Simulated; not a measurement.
# CH₃Cl₂FO₂W: single points with varied inputs, part 2 of 2

Gaussian basis; the settings change from run to run.

## Step 6: wB97X-V/def2-mTZVP

Options: charge +1, multiplicity 2, a grid of angular degree 47.

Input file in.yaml:

```yaml
crystal:
  periodic: [false, false, false]
  atoms:
    - {symbol: C, position_ang: [0.532897, -1.616782, 0.333144]}
    - {symbol: O, position_ang: [-0.335119, -0.644245, -0.170921]}
    - {symbol: W, position_ang: [-0.545815, 1.175976, -0.336851]}
    - {symbol: O, position_ang: [-2.012768, 1.245711, -1.146153]}
    - {symbol: F, position_ang: [-0.133364, 2.984899, -0.159826]}
    - {symbol: Cl, position_ang: [-0.889451, 1.253613, 1.939376]}
    - {symbol: Cl, position_ang: [1.193669, 1.150067, -1.846523]}
    - {symbol: H, position_ang: [1.509438, -1.519578, -0.152060]}
    - {symbol: H, position_ang: [0.648179, -1.477374, 1.412852]}
    - {symbol: H, position_ang: [0.115332, -2.603385, 0.129962]}
basis:
  gaussian: {orbitals: def2-mTZVP, final_grid: {core_spheres: 20, valence_spheres: 16, degree: 47}}
total_charge: 1
magnetization: {spin_polarized: true, initial_magnetization: 1}
hamiltonian: {xc: {name: wB97X-V}}
output: {forces: true}
```

Launch:

```
> dft run in.yaml --threads 4 --pin off --events-out ev --progress --plain --max-ram 11315MiB
```

Log, shortened:

```text
Functional definition: wB97X-V
  name "wB97X-V"
  cite "Mardirossian & Head-Gordon, Phys. Chem. Chem. Phys. 16, 9904 (2014) doi:10.1039/C3CP54374A"
  cite "Becke, J. Chem. Phys. 107, 8554 (1997) doi:10.1063/1.475007"
  cite "Vydrov & Van Voorhis, J. Chem. Phys. 133, 244103 (2010) doi:10.1063/1.3521275"
[...]
      + integral(e_c_pw_opposite_spin*poly(b97_u_opposite, cos0, cos1)) + vv10(b, c)
1633 factors; integrals over basis functions are off by at most 1.0e-3 eV
431 factors; integrals over basis functions are off by at most 9.2e-6 eV
[...]
mean field -34758.12071675 eV, -1277.3373764403 hartree, gradient 9.2e-7 eV, S^2 0.785101; 6 other end points of the search recorded, 0 dependent functions left out
[...]
reference -34758.12071464 eV, -1277.3373763628 hartree; 41, 40 occupied and 134, 135 virtual orbitals, 1633 factors
Total energy: -34758.12071464 eV, -1277.3373763628 hartree
Atom 0 at     0.532897    -1.616782     0.333144 Å, force    -0.064625    -1.185615    -0.005618 eV/Å
Atom 1 at    -0.335119    -0.644245    -0.170921 Å, force     0.693614    -2.570215     0.453218 eV/Å
Atom 2 at    -0.545815     1.175976    -0.336851 Å, force    -1.563990     5.187558    -1.007068 eV/Å
Atom 3 at    -2.012768     1.245711    -1.146153 Å, force     1.112354    -0.229177     0.619161 eV/Å
Atom 4 at    -0.133364     2.984899    -0.159826 Å, force    -0.081711    -0.415719    -0.031700 eV/Å
Atom 5 at    -0.889451     1.253613     1.939376 Å, force    -0.084184    -0.652932    -0.242390 eV/Å
Atom 6 at     1.193669     1.150067    -1.846523 Å, force    -0.265693    -0.645284     0.086940 eV/Å
Atom 7 at     1.509438    -1.519578    -0.152060 Å, force     0.171568     0.221496     0.032645 eV/Å
Atom 8 at     0.648179    -1.477374     1.412852 Å, force     0.123753     0.224185     0.118721 eV/Å
Atom 9 at     0.115332    -2.603385     0.129962 Å, force    -0.041086     0.065704    -0.023910 eV/Å
Dipole moment:     0.598984    -1.294667     0.365742 e Å
```

Wall time 61 s (4 threads of Intel Xeon Platinum 8259CL at 2.50GHz, shared host); peak memory 1.1 GiB.

Largest force 5.511 eV/Å, ⟨S²⟩ 0.785.

## Step 7: SVWN5/x2c-TZVPPall

This run has high accuracy.

Changes to in.yaml since step 6:

```diff
@@ -14,6 +14,5 @@
 basis:
-  gaussian: {orbitals: def2-mTZVP, final_grid: {core_spheres: 20, valence_spheres: 16, degree: 47}}
-total_charge: 1
-magnetization: {spin_polarized: true, initial_magnetization: 1}
-hamiltonian: {xc: {name: wB97X-V}}
+  gaussian: {orbitals: x2c-TZVPPall}
+hamiltonian: {xc: {name: SVWN5}}
+accuracy: high
 output: {forces: true}
```

Launched as before.

Log, shortened:

```text
Functional definition: SVWN5
  name "SVWN5"
  cite "Dirac, Proc. Camb. Phil. Soc. 26, 376 (1930) doi:10.1017/S0305004100016108"
  cite "Slater, Phys. Rev. 81, 385 (1951) doi:10.1103/PhysRev.81.385"
  cite "Vosko, Wilk & Nusair, Can. J. Phys. 58, 1200 (1980) doi:10.1139/p80-159"
[...]
5897 factors; integrals over basis functions are off by at most 4.5e-8 eV
[...]
mean field -471964.27574270 eV, -17344.3672246683 hartree, gradient 5.5e-8 eV, S^2 0.000000; 0 other end points of the search recorded, 0 dependent functions left out
[...]
reference -471964.27574863 eV, -17344.3672248862 hartree; 71, 71 occupied and 276, 276 virtual orbitals, 5897 factors
Total energy: -471964.27574863 eV, -17344.3672248862 hartree
Relativity: scalar
Atom 0 at     0.532897    -1.616782     0.333144 Å, force    -0.464966     0.460725    -0.269109 eV/Å
Atom 1 at    -0.335119    -0.644245    -0.170921 Å, force     0.174226     0.018955     0.094508 eV/Å
Atom 2 at    -0.545815     1.175976    -0.336851 Å, force     0.569774     0.132279     0.308146 eV/Å
Atom 3 at    -2.012768     1.245711    -1.146153 Å, force    -0.187568    -0.006857    -0.102351 eV/Å
Atom 4 at    -0.133364     2.984899    -0.159826 Å, force    -0.070330    -0.401052    -0.026196 eV/Å
Atom 5 at    -0.889451     1.253613     1.939376 Å, force     0.085590    -0.041577    -0.450240 eV/Å
Atom 6 at     1.193669     1.150067    -1.846523 Å, force    -0.335517    -0.022526     0.315261 eV/Å
Atom 7 at     1.509438    -1.519578    -0.152060 Å, force     0.301946     0.066971    -0.145079 eV/Å
Atom 8 at     0.648179    -1.477374     1.412852 Å, force     0.040328     0.080417     0.329748 eV/Å
Atom 9 at     0.115332    -2.603385     0.129962 Å, force    -0.113482    -0.287335    -0.054688 eV/Å
Dipole moment:     0.342417    -0.742611     0.208945 e Å
```

Run time: 47 s. Hardware: 4 threads of Intel Xeon Platinum 8259CL at 2.50GHz, shared host; peak memory 3.6 GiB.

Largest force 0.708 eV/Å, dipole 4.05 D.

## Step 8: RPA/x2c-TZVPPall

Changes to in.yaml since step 7:

```diff
@@ -15,4 +15,3 @@
   gaussian: {orbitals: x2c-TZVPPall}
-hamiltonian: {xc: {name: SVWN5}}
-accuracy: high
-output: {forces: true}
+hamiltonian: {xc: {name: HSE06}}
+correlation: {method: rpa}
```

Same command.

Log, shortened:

```text
Functional definition: HSE06
  name "HSE06"
  cite "Heyd, Scuseria & Ernzerhof, J. Chem. Phys. 118, 8207 (2003) doi:10.1063/1.1564060"
  cite "Krukau, Vydrov, Izmaylov & Scuseria, J. Chem. Phys. 125, 224106 (2006) doi:10.1063/1.2404663"
  cite "Heyd & Scuseria, J. Chem. Phys. 120, 7274 (2004) doi:10.1063/1.1668634"
  cite "Ernzerhof & Perdew, J. Chem. Phys. 109, 3313 (1998) doi:10.1063/1.476928"
  cite "Perdew, Burke & Ernzerhof, Phys. Rev. Lett. 77, 3865 (1996) doi:10.1103/PhysRevLett.77.3865"
  parent pbe
[...]
  # The whole range is PBE's own exchange, as in plane waves. The composition of these papers is wPBEh.
[...]
2370 factors; integrals over basis functions are off by at most 1.0e-3 eV
117 factors; integrals over basis functions are off by at most 6.9e-7 eV
[...]
mean field -472359.53156012 eV, -17358.8926080444 hartree, gradient 3.8e-6 eV, S^2 0.000000; 0 other end points of the search recorded, 0 dependent functions left out
37 core orbitals not correlated: weight in the atoms' cores, before any rotation towards them, 1.000 or more for the frozen orbitals, at most 0.000 for the correlated occupied ones
reference -472153.34476549 eV, -17351.3153831001 hartree; 34, 34 occupied and 276, 276 virtual orbitals, 2370 factors
Total energy: -472226.17181992 eV, -17353.9917279863 hartree
Relativity: scalar
```

It took 33 s on 4 threads of Intel Xeon Platinum 8259CL at 2.50GHz, shared host; peak memory 1.9 GiB.

## Step 9: HF/def2-TZVPD

Changes to in.yaml since step 8:

```diff
@@ -14,4 +14,4 @@
 basis:
-  gaussian: {orbitals: x2c-TZVPPall}
-hamiltonian: {xc: {name: HSE06}}
-correlation: {method: rpa}
+  gaussian: {orbitals: def2-TZVPD}
+hamiltonian: {xc: {name: HF}}
+output: {forces: true}
```

Same command.

Log, shortened:

```text
Functional definition: HF
  name "HF"
  cite "Fock, Z. Phys. 61, 126 (1930) doi:10.1007/BF01340294"
  parent pbe
[...]
2265 factors; their error is unknown
[...]
mean field -34681.29458744 eV, -1274.5140682627 hartree, gradient 2.5e-5 eV, S^2 0.000000; 0 other end points of the search recorded, 0 dependent functions left out
[...]
reference -34681.29458744 eV, -1274.5140682627 hartree; 41, 41 occupied and 278, 278 virtual orbitals, 2265 factors
Total energy: -34681.29458744 eV, -1274.5140682627 hartree
Atom 0 at     0.532897    -1.616782     0.333144 Å, force     0.335222    -0.310054     0.192028 eV/Å
Atom 1 at    -0.335119    -0.644245    -0.170921 Å, force     0.001319     0.871286    -0.024021 eV/Å
Atom 2 at    -0.545815     1.175976    -0.336851 Å, force    -2.269014    -0.380120    -1.240685 eV/Å
Atom 3 at    -2.012768     1.245711    -1.146153 Å, force     2.094192    -0.038820     1.154549 eV/Å
Atom 4 at    -0.133364     2.984899    -0.159826 Å, force    -0.052914    -0.470571    -0.014333 eV/Å
Atom 5 at    -0.889451     1.253613     1.939376 Å, force    -0.029416     0.079101     0.273961 eV/Å
Atom 6 at     1.193669     1.150067    -1.846523 Å, force     0.217003     0.064599    -0.173741 eV/Å
Atom 7 at     1.509438    -1.519578    -0.152060 Å, force    -0.369317    -0.080353     0.166386 eV/Å
Atom 8 at     0.648179    -1.477374     1.412852 Å, force    -0.059525    -0.094727    -0.397298 eV/Å
Atom 9 at     0.115332    -2.603385     0.129962 Å, force     0.132449     0.359659     0.063153 eV/Å
Dipole moment:     0.359521    -0.709246     0.217527 e Å
```

It took 11 s on 4 threads of Intel Xeon Platinum 8259CL at 2.50GHz, shared host; peak memory 1.6 GiB.

Largest force 2.614 eV/Å, dipole 3.96 D.

## Step 10: PBE-QIDH/x2c-TZVPPall

Changes to in.yaml since step 9:

```diff
@@ -14,4 +14,3 @@
 basis:
-  gaussian: {orbitals: def2-TZVPD}
-hamiltonian: {xc: {name: HF}}
-output: {forces: true}
+  gaussian: {orbitals: x2c-TZVPPall}
+hamiltonian: {xc: {name: PBE-QIDH}}
```

The command is unchanged.

Log, shortened:

```text
Functional definition: PBE-QIDH
  name "PBE-QIDH"
  cite "Brémond, Sancho-García, Pérez-Jiménez & Adamo, J. Chem. Phys. 141, 031101 (2014) doi:10.1063/1.4890314"
  cite "Perdew, Burke & Ernzerhof, Phys. Rev. Lett. 77, 3865 (1996) doi:10.1103/PhysRevLett.77.3865"
[...]
2370 factors; integrals over basis functions are off by at most 1.0e-3 eV
[...]
mean field -472286.74747753 eV, -17356.2178423438 hartree, gradient 5.1e-6 eV, S^2 0.000000; 0 other end points of the search recorded, 0 dependent functions left out
37 core orbitals not correlated: weight in the atoms' cores, before any rotation towards them, 1.000 or more for the frozen orbitals, at most 0.000 for the correlated occupied ones
reference -472286.74749742 eV, -17356.2178430749 hartree; 34, 34 occupied and 276, 276 virtual orbitals, 2370 factors
second order -60.91248838 eV of doubles, -0.00000000 eV of singles
Total energy: -472307.05166021 eV, -17356.9640072948 hartree
Relativity: scalar
```

Run time: 28 s. Hardware: 4 threads of Intel Xeon Platinum 8259CL at 2.50GHz, shared host; peak memory 1.7 GiB.

## Step 11: The runs in one table

```tsv
level	charge	multiplicity	geometry	functions	energy (eV)	time
B3LYP5/def2-mTZVP	0	1	scaled	175	-34842.484	5 s
PBEsol/def2-TZVPD	0	1	relaxed, point charge	319	-34696.520	5.5 s
RPBE/ANO-RCC-VTZP	0	1	relaxed	334	-472392.510	19 s
B3LYP/def2-SVP	-1	2	shaken	139	-34763.260	27 s
wB97X-V/def2-mTZVP	1	2	relaxed	175	-34758.121	61 s
SVWN5/x2c-TZVPPall	0	1	relaxed	347	-471964.276	47 s
RPA/x2c-TZVPPall	0	1	relaxed	347	-472226.172	33 s
HF/def2-TZVPD	0	1	relaxed	319	-34681.295	11 s
PBE-QIDH/x2c-TZVPPall	0	1	relaxed	347	-472307.052	28 s
```

## Step 12: Summary of results

What follows sums up all 2 parts.

| quantity | value |
| --- | --- |
| runs | 9 |
| quickest | B3LYP5/def2-mTZVP, 5 s |
| slowest | wB97X-V/def2-mTZVP, 61 s |
| spread of total energies, same state and geometry | 437711.2 eV |
| dipole, same state and geometry | 3.89 to 4.05 D |

In words: Run time spans a factor of 12, from B3LYP5/def2-mTZVP to wB97X-V/def2-mTZVP. The jobs differ in tasks and options as well as level. The totals spread over 437711 eV; they can't be compared across methods or bases. Some of these runs are scalar-relativistic and others not, which shifts the totals of all-electron atoms past neon by several eV an atom and more; core potentials, where a basis has them, take the core out of the total altogether. At the PBE0-D4/def2-TZVP geometry and in the same state, the sound runs without point charges leave forces up to 2.61 eV/Å (HF/def2-TZVPD), against 6.8 eV/Å where the atoms were moved. At that geometry and state the dipole changes by 4 % between the lowest and highest value.
